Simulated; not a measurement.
# NiO2: magnetic order and moments, part 3 of 3

This session on NiO2 sets out to find which magnetic order is lowest.

DFT PBE, scalar-relativistic, plane waves, PAW for the base; runs at other levels say so in their headings and inputs. The steps go on from the part before. Steps at another level of theory say so in their titles or inputs.

## (8) Magnetic start with U = 4 eV: large parallel starting moments

The input, input.yaml:

```yaml
crystal:
  lattice:
    - [2.4377, -1.40705, 0.0]
    - [2.4377, 1.40705, 0.0]
    - [-1.60732, 0.0, 4.52531]
  atoms:
    - { symbol: Ni, position: [0.0, 0.0, 0.0], spin: 3.5 }
    - { symbol: O, position: [0.738, 0.738, 0.231] }
    - { symbol: O, position: [0.262, 0.262, 0.769] }
basis:
  ecutwfc: 420
kpoints:
  mp_grid: { grid: [12, 12, 6] }
hamiltonian:
  xc: pbe
  hubbard: { sites: [{ species: Ni, l: d, u_eff: 4.0 }] }
scf:
  occupations: { method: gaussian, width: 0.05 }
output:
  forces: true
  stress: true
  eigenvalues: true
  populations: true
magnetization:
  spin_polarized: true
```

Run with:

```console
$ dft run input.yaml --threads 1 --pin off --max-ram 2560MiB --backend cpu --events-out ev --progress --plain --runs-dir out
```

What it wrote:

```text
Warning: where an SCF of this run starts from atoms to list the orders of its open shells, Ni (site 0, from 0) starts with 2.00 μB on its 3d shell, in the place of the 3.50 μB that the deck gives it: its open shells can hold no more by Hund's first rule. To start from spheres of the given moment, type scf.initial_density.shell_occupations: []
Warning: RAYON_NUM_THREADS=1 ignored (pool sized by the plan → 1); use --threads N
Ni: projections on atomic orbitals take those of the free atom [Ne] 3s2 3p6 3d8 4s2, of charge +0.00 (hamiltonian.pseudopotentials.projection_atoms); the dataset's partial waves leave at most 1.6e-6 of an orbital's norm unspanned inside its sphere
O: projections on atomic orbitals take those of the free atom [He] 2s2 2p4, of charge +0.00 (hamiltonian.pseudopotentials.projection_atoms); the dataset's partial waves leave at most 1.9e-8 of an orbital's norm unspanned inside its sphere
Engine: dft, aarch64-unknown-linux-gnu
Pseudopotentials: kind: paw
Pseudopotential: Ni, paw, valence charge 18, recommended cutoff 420 eV (normal), Ni.paw
Pseudopotential: O, paw, valence charge 6, recommended cutoff 420 eV (normal), O.paw
Functional definition: PBE
  parameter kappa = 0.804
  parameter beta = 0.06672455060314922
  exchange = pbe_x(kappa = kappa, mu = beta*pi^2/3)
  correlation = pbe_c(beta = beta)
Crystal: 3 atoms, lattice volume = 31.043 Å³
Basis set: ecut = 420 eV, 613 PW (Γ), exchange–correlation on 40×40×72 points (8 copies of the dense FFT grid, shifted against one another)
Bands: 21, of which v1, the nominal top of the filled ones, is band 15 counted from 1 (14 counted from 0)
Symmetry: 4 space group operations
Space group: C2/m (ITA 12), of the structure as read, at distance tolerance 3.1e-5 Å
Magnetic group: BNS 12.58 (UNI 65), of the structure as read, at distance tolerance 3.1e-5 Å
k-points: 242 of 864
Non-local potential: Ni, projectors of the file, l = 0: 3, l = 1: 2, l = 2: 3, l = 3: 1
Non-local potential: O, projectors of the file, l = 0: 2, l = 1: 2, l = 2: 1
PAW form: soft (Blöchl's): semilocal exchange-correlation on the pseudo side does not see the compensation charge
PAW one-centre angular grid: Ni, 590 points (default); XC on 64 Gauss nodes
PAW one-centre angular grid: O, 110 points (default); XC on 64 Gauss nodes
Initial density: superposition of atomic densities (chi_scale 0.1, normalization cell, long waves kept (reshape's long-wave potential 0.20 eV rms))
Starting moments: Σ|m| = 3.5 μB on 1 of 3 sites
Initial wavefunctions: pseudopotential atomic-orbital guess
Functional: x = pbe(κ = 0.804, μ = 0.2195149727645171), c = pbe(β = 0.06672455060314922)
SCF iter   1: F=—  HF=-6971.268689 eV  |F-HF|=—  |Δ(HF+E_count)|=         —  Δρ=4.35e-1 (↑1.08e-1 ↓4.35e-1)  dr2=4.25e1  dr2_m=1.75e1  M=0.352 μB ∫|m|=0.566 μB  β_m=0.30  ethr=3.10e-3  ⟨swp⟩=5.4  Hψ=43190  notcnv=0
preconditioner: auto → none  [metal: Δε(μ)=0.006 eV  Ē_g=16.583 eV  σ=0.050 eV  W_gap=0.07  n_scr=8 (ndim 8)  ℏωp=31.3 eV  f_vac=0.065  D(μ)=2.37/eV (n_scr^D=28)  sad-step TF]
SCF iter   2: F=—  HF=-6968.131571 eV  |F-HF|=—  |Δ(HF+E_count)|=    3.14e0  Δρ=1.47e-1 (↑1.47e-1 ↓6.14e-2)  dr2=3.16e0  dr2_m=1.92e0  M=1.344 μB ∫|m|=1.553 μB  β_m=0.30  ethr=3.10e-3  ⟨swp⟩=3.7  Hψ=26999  notcnv=0  defer=790
SCF iter   3: F=—  HF=-6968.043676 eV  |F-HF|=—  |Δ(HF+E_count)|=   8.79e-2  Δρ=1.32e-1 (↑1.12e-1 ↓1.32e-1)  dr2=8.02e-1  dr2_m=3.96e0  M=0.274 μB ∫|m|=1.304 μB  β_m=0.30  ethr=3.10e-3  ⟨swp⟩=2.9  Hψ=22910  notcnv=0  defer=666
SCF iter   4: F=—  HF=-6968.587622 eV  |F-HF|=—  |Δ(HF+E_count)|=   5.44e-1  Δρ=1.16e-1 (↑1.16e-1 ↓7.14e-2)  dr2=9.36e-1  dr2_m=2.31e0  M=0.163 μB ∫|m|=1.306 μB  β_m=0.30  ethr=2.67e-3  ⟨swp⟩=2.6  Hψ=17760  notcnv=0  defer=732
SCF iter   5: F=—  HF=-6968.932158 eV  |F-HF|=—  |Δ(HF+E_count)|=   3.45e-1  Δρ=7.73e-2 (↑7.10e-2 ↓7.73e-2)  dr2=3.44e-2  dr2_m=1.54e0  M=0.005 μB ∫|m|=1.257 μB  β_m=0.30  ethr=2.67e-3  ⟨swp⟩=2.1  Hψ=14811  notcnv=0  defer=812
SCF iter   6: F=—  HF=-6969.158854 eV  |F-HF|=—  |Δ(HF+E_count)|=   2.27e-1  Δρ=5.52e-2 (↑5.48e-2 ↓5.52e-2)  dr2=4.48e-3  dr2_m=8.57e-1  M=0.000 μB ∫|m|=1.199 μB  β_m=0.30  ethr=1.15e-4  ⟨swp⟩=2.4  Hψ=17762  notcnv=0  defer=844
SCF iter   7: F=—  HF=-6969.279863 eV  |F-HF|=—  |Δ(HF+E_count)|=   1.21e-1  Δρ=4.66e-2 (↑4.66e-2 ↓3.69e-2)  dr2=4.20e-2  dr2_m=4.92e-1  M=-0.000 μB ∫|m|=1.144 μB  β_m=0.30  ethr=1.49e-5  ⟨swp⟩=2.0  Hψ=17165  notcnv=0  defer=844
Mixer restart at iter 7: flushing history
spin-set hold released at iteration 7 (site moments contracting): the magnetisation degrees of freedom join the quasi-Newton model from the next iteration; the mixer history was flushed
SCF iter   8: F=—  HF=-6969.349237 eV  |F-HF|=—  |Δ(HF+E_count)|=   6.94e-2  Δρ=3.93e-2 (↑2.43e-2 ↓3.93e-2)  dr2=7.68e-2  dr2_m=2.80e-1  M=-0.000 μB ∫|m|=1.096 μB  β_m=0.56  ethr=1.49e-5  ⟨swp⟩=2.4  Hψ=19919  notcnv=0  defer=894
SCF iter   9: F=—  HF=-6969.554531 eV  |F-HF|=—  |Δ(HF+E_count)|=   2.05e-1  Δρ=5.95e-2 (↑5.95e-2 ↓2.13e-2)  dr2=1.51e0  dr2_m=1.34e-1  M=0.000 μB ∫|m|=0.974 μB  β_m=0.29  ethr=1.49e-5  ⟨swp⟩=3.1  Hψ=25696  notcnv=0  defer=893  recentre
SCF iter  10: F=—  HF=-6969.409462 eV  |F-HF|=—  |Δ(HF+E_count)|=   1.45e-1  Δρ=1.71e-2 (↑1.46e-2 ↓1.71e-2)  dr2=1.70e-3  dr2_m=7.12e-2  M=0.000 μB ∫|m|=0.954 μB  β_m=0.76  ethr=1.49e-5  ⟨swp⟩=3.1  Hψ=24898  notcnv=0  defer=869
SCF iter  11: F=—  HF=-6969.447244 eV  |F-HF|=—  |Δ(HF+E_count)|=   3.78e-2  Δρ=5.80e-3 (↑3.23e-3 ↓5.80e-3)  dr2=2.60e-3  dr2_m=5.54e-3  M=0.000 μB ∫|m|=0.629 μB  β_m=0.88  ethr=5.68e-6  ⟨swp⟩=2.0  Hψ=21427  notcnv=0  defer=879
SCF iter  12: F=—  HF=-6969.462795 eV  |F-HF|=—  |Δ(HF+E_count)|=   1.56e-2  Δρ=2.51e-3 (↑2.51e-3 ↓1.39e-3)  dr2=1.64e-3  dr2_m=9.13e-4  M=0.000 μB ∫|m|=0.284 μB  β_m=0.89  ethr=5.68e-6  ⟨swp⟩=2.3  Hψ=20224  notcnv=0  defer=888
SCF iter  13: F=—  HF=-6969.465665 eV  |F-HF|=—  |Δ(HF+E_count)|=   2.87e-3  Δρ=1.34e-3 (↑1.34e-3 ↓5.93e-4)  dr2=3.82e-4  dr2_m=1.87e-4  M=0.000 μB ∫|m|=0.122 μB  β_m=0.87  ethr=5.46e-6  ⟨swp⟩=2.2  Hψ=17838  notcnv=0  defer=903
SCF iter  14: F=—  HF=-6969.466249 eV  |F-HF|=—  |Δ(HF+E_count)|=   5.84e-4  Δρ=3.24e-4 (↑2.70e-4 ↓3.24e-4)  dr2=7.50e-6  dr2_m=2.11e-5  M=0.000 μB ∫|m|=0.015 μB  β_m=0.93  ethr=1.27e-6  ⟨swp⟩=2.3  Hψ=18017  notcnv=0  defer=904
SCF iter  15: F=—  HF=-6969.466296 eV  |F-HF|=—  |Δ(HF+E_count)|=   4.68e-5  Δρ=2.28e-4 (↑2.10e-4 ↓2.28e-4)  dr2=1.62e-5  dr2_m=5.35e-6  M=0.000 μB ∫|m|=0.010 μB  β_m=0.94  ethr=2.50e-8  ⟨swp⟩=2.6  Hψ=19613  notcnv=0  defer=903
SCF iter  16: F=—  HF=-6969.466303 eV  |F-HF|=—  |Δ(HF+E_count)|=   7.51e-6  Δρ=1.29e-4 (↑1.29e-4 ↓1.25e-4)  dr2=7.46e-6  dr2_m=1.26e-6  M=0.000 μB ∫|m|=0.005 μB  β_m=0.85  ethr=2.50e-8  ⟨swp⟩=2.3  Hψ=17400  notcnv=0  defer=903
SCF iter  17: F=—  HF=-6969.466304 eV  |F-HF|=—  |Δ(HF+E_count)|=   4.80e-7  Δρ=2.24e-5 (↑1.70e-5 ↓2.24e-5)  dr2=4.01e-8  dr2_m=9.09e-8  M=0.000 μB ∫|m|=0.001 μB  β_m=0.88  ethr=3.33e-10  ⟨swp⟩=9.6  Hψ=62290  notcnv=0
SCF iter  18: F=—  HF=-6969.466304 eV  |F-HF|=—  |Δ(HF+E_count)|=   2.43e-7  Δρ=1.52e-5 (↑1.27e-5 ↓1.52e-5)  dr2=1.60e-7  dr2_m=9.14e-9  M=0.000 μB ∫|m|=0.000 μB  β_m=0.94  ethr=1.34e-10  ⟨swp⟩=4.3  Hψ=35710  notcnv=0
iter 19 did not close the SCF: its close was put off for a magnetic moment that had not settled (scf_convergence_deferred on its scf_iter line)
SCF iter  19: F=-6969.466304 eV  HF=-6969.466304 eV  |F-HF|=4.51e-8  |Δ(HF+E_count)|=   3.27e-9  Δρ=9.63e-6 (↑9.63e-6 ↓5.90e-6)  dr2=5.42e-8  dr2_m=3.45e-9  M=0.000 μB ∫|m|=0.000 μB  β_m=0.97  ethr=1.34e-10  ⟨swp⟩=2.0  Hψ=33182  notcnv=0
iter 20 did not close the SCF: its close was put off for a magnetic moment that had not settled (scf_convergence_deferred on its scf_iter line)
SCF iter  20: F=-6969.466304 eV  HF=-6969.466304 eV  |F-HF|=2.14e-10  |Δ(HF+E_count)|=   3.90e-9  Δρ=2.62e-6 (↑2.62e-6 ↓1.71e-6)  dr2=1.38e-9  dr2_m=9.29e-10  M=0.000 μB ∫|m|=0.000 μB  β_m=0.99  ethr=1.34e-10  ⟨swp⟩=2.0  Hψ=29794  notcnv=0
iter 21 did not close the SCF: its close was put off for a magnetic moment that had not settled (scf_convergence_deferred on its scf_iter line)
SCF iter  21: F=-6969.466304 eV  HF=-6969.466304 eV  |F-HF|=7.17e-10  |Δ(HF+E_count)|=   2.54e-9  Δρ=1.16e-6 (↑1.16e-6 ↓9.29e-7)  dr2=8.75e-10  dr2_m=8.14e-11  M=0.000 μB ∫|m|=0.000 μB  β_m=0.99  ethr=4.59e-12  ⟨swp⟩=1.8  Hψ=27783  notcnv=0
SCF iter  22: F=-6969.466304 eV  HF=-6969.466304 eV  |F-HF|=1.36e-11  |Δ(HF+E_count)|=  1.79e-10  Δρ=1.45e-7 (↑1.45e-7 ↓1.34e-7)  dr2=1.73e-11  dr2_m=2.44e-12  M=0.000 μB ∫|m|=0.000 μB  ethr=2.92e-12  ⟨swp⟩=1.4  Hψ=22995  notcnv=0
SCF 1 converged in 22 iterations: F = -6969.466304 eV  dr2 = 1.73e-11
Symmetry: 1 space group operations
k-points: 436 of 864 (time reversal used)
Starting moments: Σ|m| = 2 μB on 1 of 3 sites
SCF iter   1: F=—  HF=-6974.276888 eV  |F-HF|=—  |Δ(HF+E_count)|=         —  Δρ=3.48e-1 (↑9.88e-2 ↓3.48e-1)  dr2=4.83e1  dr2_m=5.96e0  M=0.209 μB ∫|m|=0.304 μB  β_m=0.30  ethr=3.10e-3  ⟨swp⟩=5.6  Hψ=78665  notcnv=0
preconditioner: auto → none  [metal: Δε(μ)=0.001 eV  Ē_g=16.683 eV  σ=0.050 eV  W_gap=0.01  n_scr=8 (ndim 8)  ℏωp=31.3 eV  f_vac=0.065  D(μ)=1.99/eV (n_scr^D=22)  sad-step TF]
SCF iter   2: F=—  HF=-6968.967600 eV  |F-HF|=—  |Δ(HF+E_count)|=    5.31e0  Δρ=1.30e-1 (↑1.30e-1 ↓7.10e-2)  dr2=2.16e0  dr2_m=1.65e0  M=0.165 μB ∫|m|=0.937 μB  β_m=0.29  ethr=3.10e-3  ⟨swp⟩=3.9  Hψ=49896  notcnv=0  defer=1422
SCF iter   3: F=—  HF=-6968.783584 eV  |F-HF|=—  |Δ(HF+E_count)|=   1.84e-1  Δρ=8.02e-2 (↑6.41e-2 ↓8.02e-2)  dr2=7.73e-1  dr2_m=1.24e0  M=0.004 μB ∫|m|=0.882 μB  β_m=0.53  ethr=3.10e-3  ⟨swp⟩=3.0  Hψ=42779  notcnv=0  defer=1494
SCF iter   4: F=—  HF=-6969.372171 eV  |F-HF|=—  |Δ(HF+E_count)|=   5.89e-1  Δρ=4.45e-2 (↑4.45e-2 ↓1.75e-2)  dr2=3.28e-1  dr2_m=1.57e-1  M=0.000 μB ∫|m|=0.860 μB  β_m=0.53  ethr=2.58e-3  ⟨swp⟩=2.7  Hψ=33350  notcnv=0  defer=1545
SCF iter   5: F=—  HF=-6969.445485 eV  |F-HF|=—  |Δ(HF+E_count)|=   7.33e-2  Δρ=2.46e-2 (↑2.46e-2 ↓9.82e-3)  dr2=2.20e-1  dr2_m=2.06e-2  M=0.000 μB ∫|m|=0.784 μB  β_m=0.77  ethr=1.09e-3  ⟨swp⟩=2.7  Hψ=31205  notcnv=0  defer=1639
SCF iter   6: F=—  HF=-6969.466708 eV  |F-HF|=—  |Δ(HF+E_count)|=         —  Δρ=1.76e-2 (↑7.50e-3 ↓1.76e-2)  dr2=1.93e-1  dr2_m=7.55e-3  M=0.000 μB ∫|m|=0.635 μB  β_m=0.77  ethr=7.33e-4  ⟨swp⟩=2.3  Hψ=27506  notcnv=0  defer=1639
Mixer restart at iter 6: flushing history
SCF iter   7: F=—  HF=-6970.122130 eV  |F-HF|=—  |Δ(HF+E_count)|=   6.55e-1  Δρ=8.89e-2 (↑8.89e-2 ↓7.06e-2)  dr2=6.39e0  dr2_m=2.47e-2  M=0.000 μB ∫|m|=0.507 μB  β_m=0.30  ethr=6.42e-4  ⟨swp⟩=3.2  Hψ=41644  notcnv=0  defer=1608  recentre
SCF iter   8: F=—  HF=-6969.454074 eV  |F-HF|=—  |Δ(HF+E_count)|=   6.68e-1  Δρ=1.16e-2 (↑2.02e-3 ↓1.16e-2)  dr2=5.30e-2  dr2_m=6.68e-3  M=0.000 μB ∫|m|=0.604 μB  β_m=0.26  ethr=6.42e-4  ⟨swp⟩=3.1  Hψ=41252  notcnv=0  defer=1621
SCF iter   9: F=—  HF=-6969.451899 eV  |F-HF|=—  |Δ(HF+E_count)|=   2.17e-3  Δρ=4.88e-3 (↑4.88e-3 ↓4.19e-3)  dr2=1.53e-3  dr2_m=5.50e-3  M=0.000 μB ∫|m|=0.559 μB  β_m=0.16  ethr=1.77e-4  ⟨swp⟩=2.0  Hψ=26306  notcnv=0  defer=1616
SCF iter  10: F=—  HF=-6969.455087 eV  |F-HF|=—  |Δ(HF+E_count)|=   3.19e-3  Δρ=4.02e-3 (↑3.78e-3 ↓4.02e-3)  dr2=3.22e-3  dr2_m=3.81e-3  M=0.000 μB ∫|m|=0.491 μB  β_m=0.19  ethr=5.11e-6  ⟨swp⟩=2.0  Hψ=28190  notcnv=0  defer=1616
SCF iter  11: F=—  HF=-6969.460295 eV  |F-HF|=—  |Δ(HF+E_count)|=   5.21e-3  Δρ=3.06e-3 (↑2.16e-3 ↓3.06e-3)  dr2=1.11e-3  dr2_m=1.62e-3  M=0.000 μB ∫|m|=0.363 μB  β_m=0.19  ethr=5.11e-6  ⟨swp⟩=2.1  Hψ=28969  notcnv=0  defer=1616
SCF iter  12: F=—  HF=-6969.464652 eV  |F-HF|=—  |Δ(HF+E_count)|=   4.36e-3  Δρ=1.93e-3 (↑1.93e-3 ↓1.56e-3)  dr2=9.56e-4  dr2_m=3.31e-4  M=0.000 μB ∫|m|=0.200 μB  β_m=0.59  ethr=3.69e-6  ⟨swp⟩=2.3  Hψ=31528  notcnv=0  defer=1616
SCF iter  13: F=—  HF=-6969.466154 eV  |F-HF|=—  |Δ(HF+E_count)|=   1.50e-3  Δρ=1.14e-3 (↑1.14e-3 ↓8.26e-4)  dr2=1.17e-3  dr2_m=3.97e-5  M=0.000 μB ∫|m|=0.068 μB  β_m=0.63  ethr=3.19e-6  ⟨swp⟩=2.3  Hψ=32127  notcnv=0  defer=1614
SCF iter  14: F=—  HF=-6969.466250 eV  |F-HF|=—  |Δ(HF+E_count)|=   9.66e-5  Δρ=3.10e-4 (↑1.96e-4 ↓3.10e-4)  dr2=2.42e-5  dr2_m=1.19e-5  M=0.000 μB ∫|m|=0.027 μB  β_m=0.81  ethr=3.19e-6  ⟨swp⟩=1.5  Hψ=21657  notcnv=0  defer=1618
an SCF from ferromagnetic starting moments (2.00, 0.00, 0.00 Bohr magnetons, atom by atom) was given up at its iteration 14, 0.05 meV above the state that the run had reached, since its moments had collapsed: that state stands; the SCF set out from the atoms and, under a Hubbard term, can stand on another filling of the shells than the run's state, so that by this SCF it is not known whether that order lies lower
WARN: the starting moments were not kept: the SCF closed with an absolute magnetisation of 6.8e-6 μB, where they sum to 3.5 μB in size (1 site). That is at most 0.1 of that sum. Measured as dr2_m measures the in/out step, that magnetisation stands 4.3e-11 eV from none, at or under the dr2_threshold of 1.0e-7 eV: it is no larger than a step whose dr2_m would equal this threshold. The system may hold no moment; this SCF shows only that its start led to no more than that. To try another start: raise the starting moments (crystal.atoms[].spin, magnetization.per_species, magnetization.initial_magnetization, or on a non-collinear deck that types none of these the spinor_matrix: blocks that start its atoms; where the total moment is fixed, keep their sum and leave initial_magnetization as it is; typed ones take the place of any that the run laid by itself, positive ones on a crystal's lanthanoids without a Hubbard term where scf.initial_density.shell_occupations: [] is typed) or, if the notice of its spin-set hold's release reads "site moments contracting" or "site moments show no strong build", lengthen the hold (scf.mixing.spin_hold: { on: { confirm: 4 } }). Each may lead to a state that holds a moment. A second SCF, from the converged charge density, with the starting moments and any scf.initial_density.shell_occupations laid on it anew, would have followed, and was not run: the deck does not ask for one (magnetization.retry_lost_moments is false, the default). To let it run, set magnetization.retry_lost_moments: true and run the deck again, where that key's refused combinations let it; where memory then withholds it, that run's warning says so.
SCF converged after 22 iterations
Magnetization: 0.0000 μB (15.0000 up, 15.0000 down)
Absolute magnetization: 0.0000 μB (∫|ρ↑−ρ↓|, with the PAW one-centre terms)
Spin contamination: 0.0000 ħ² per cell (⟨S²⟩ above its minimum at these occupations)
Per-site moments (μB) at R_I (Å): [(3.168924126078503e-6, 0.7929389437915166), (-1.4943269838803558e-6, 0.7929389437915167), (-1.4943269838601139e-6, 0.7929389437915166)]
Free energy (F): -6969.466304 eV
Harris-Foulkes:  -6969.466304 eV  (|F-HF|=1.36e-11)
Internal energy: -6969.466304 eV  (E = F + TS)
E sigma→0 (E₀):  -6969.466304 eV
Fermi energy:    7.484850 eV
--- Per-component energies (eV) ---
  E_band       = -502.374307
  E_kinetic    = 619.860874
  E_local      = -5708.007763  (includes V_loc(G=0)·N_el)
  E_nonlocal   = 724.239981
  E_hartree    = 2373.416023
  E_xc         = -229.667346
  E_vxc        = -294.027030  (∫ρ·V_xc dr)
  E_hubbard    = 2.044420  (on-site DFT+U / exact-exchange correction)
  E_vhub       = -12.336616  (the Hubbard potential's part of the band-sum identity)
  E_paw        = -1935.789526  (= ΣΔE_a)
  E_vpaw       = -578.940687  (= ΣTr[D̂ρ^β])
  E_aug_tail   = 0.005031  (compensation charges beyond the density's cutoff)
  E_ewald      = -2815.567998
  E_smearing   = -0.000000  (= −TS)
  E_closure    = -0.000000  (closes the sum)
  Σ components = -6969.466304   (vs F -6969.466304, Δ=0.00e0)
--- Forces (eV/Å), atoms counted from 1 ---
  atom   1  Ni     0.00000000     0.00000000     0.00000000
  atom   2  O      0.25013435     0.00000000    -1.62508967
  atom   3  O     -0.25013435    -0.00000000     1.62508967
  max |Σ_I F_I| component: 5.55e-17 eV/Å
--- Stress (GPa, compression-positive) ---
       -8.388758      -0.000000       2.627565
       -0.000000      -6.472879       0.000000
        2.627565       0.000000     -13.391549
  P = ⅓ Tr σ = -9.4177 GPa (-94.177 kbar)
--- Band table (eV; the first three rows and the last of 484) ---
  k-point 0 ↑: bands = ["-96.4370", "-56.8409", "-56.8117", "-56.6894", "-11.6391", "-9.6726", "0.9896", "2.3026", "2.3134", "3.9678", "4.0772", "5.6425", "6.5239", "6.5910", "6.9238", "9.1394", "9.2772", "14.6961", "18.3386", "22.8638", "26.8891"]
  k-point 1 ↑: bands = ["-96.4370", "-56.8409", "-56.8117", "-56.6894", "-11.5894", "-9.7525", "1.1576", "2.3071", "2.3164", "3.9720", "4.0814", "5.5820", "6.4962", "6.5700", "6.7049", "9.1512", "9.2947", "15.0372", "18.2602", "22.8753", "26.9945"]
  k-point 2 ↑: bands = ["-96.4370", "-56.8409", "-56.8117", "-56.6894", "-11.4763", "-9.9244", "1.5352", "2.3162", "2.3221", "3.9806", "4.0900", "5.3796", "6.3277", "6.4413", "6.5289", "9.1740", "9.3290", "15.8333", "17.9485", "22.9634", "27.2231"]
  k-point 241 ↓: bands = ["-96.4331", "-56.8558", "-56.8518", "-56.6831", "-9.9938", "-9.8300", "0.8708", "2.7394", "2.8041", "3.1142", "4.2619", "4.6648", "5.2693", "5.4158", "5.4368", "8.5396", "9.1357", "19.6690", "20.1155", "22.2003", "23.9399"]
Occupation matrices written to <dir>
--- Löwdin populations: 3 sites ---
  site symbol       q [e]    m [muB]
     0     Ni     16.7816     0.0000
     1      O      6.5512    -0.0000
     2      O      6.5512    -0.0000
  spilling = 0.003869 (of n_electrons = 30.000000)
```

Run time: 1.8 min. Hardware: 1 thread of Arm Neoverse V2, shared host; peak memory 0.84 GiB.

Result: -2323.1554 eV/atom at zero smearing, pressure -9.42 GPa, largest force 1.644 eV/Å and a gap of 1.08 eV on the mesh. The moments have vanished. The log warns that the starting moments were lost.

## (9) The magnetic starts in order of energy with U = 4 eV

All runs keep the base geometry. Energies are extrapolated to zero smearing. Site moments are spin moments in atom-centred spheres that scale with the neighbour distance.

```tsv
start	ends	energy above the lowest (meV/atom)	site moments (μB)	gap on the mesh (eV)	pressure (GPa)	CPU time
no spin	non-magnetic (imposed)	0.00	none	1.08	-9.4	15 s
large parallel starting moments	non-magnetic	0.00	none over 0.05	1.08	-9.4	1.8 min
```

## (10) Summary of results

The summary covers parts 1 to 3.

```
                                     quantity                                                     value
                               magnetic state                 non-magnetic from all starts in the table
large parallel starting moments with U = 2 eV  pressure -9.7 GPa, gap on the mesh 1.04 eV, moments lost
                 magnetic state with U = 4 eV                 non-magnetic from all starts in the table
```

What this shows: No start in the table keeps a moment. No start in the table with U = 4 eV keeps a moment. The listed cell is far from this method's equilibrium (-10.0 GPa, forces up to 1.77 eV/Å), so its values are not those of the relaxed crystal.
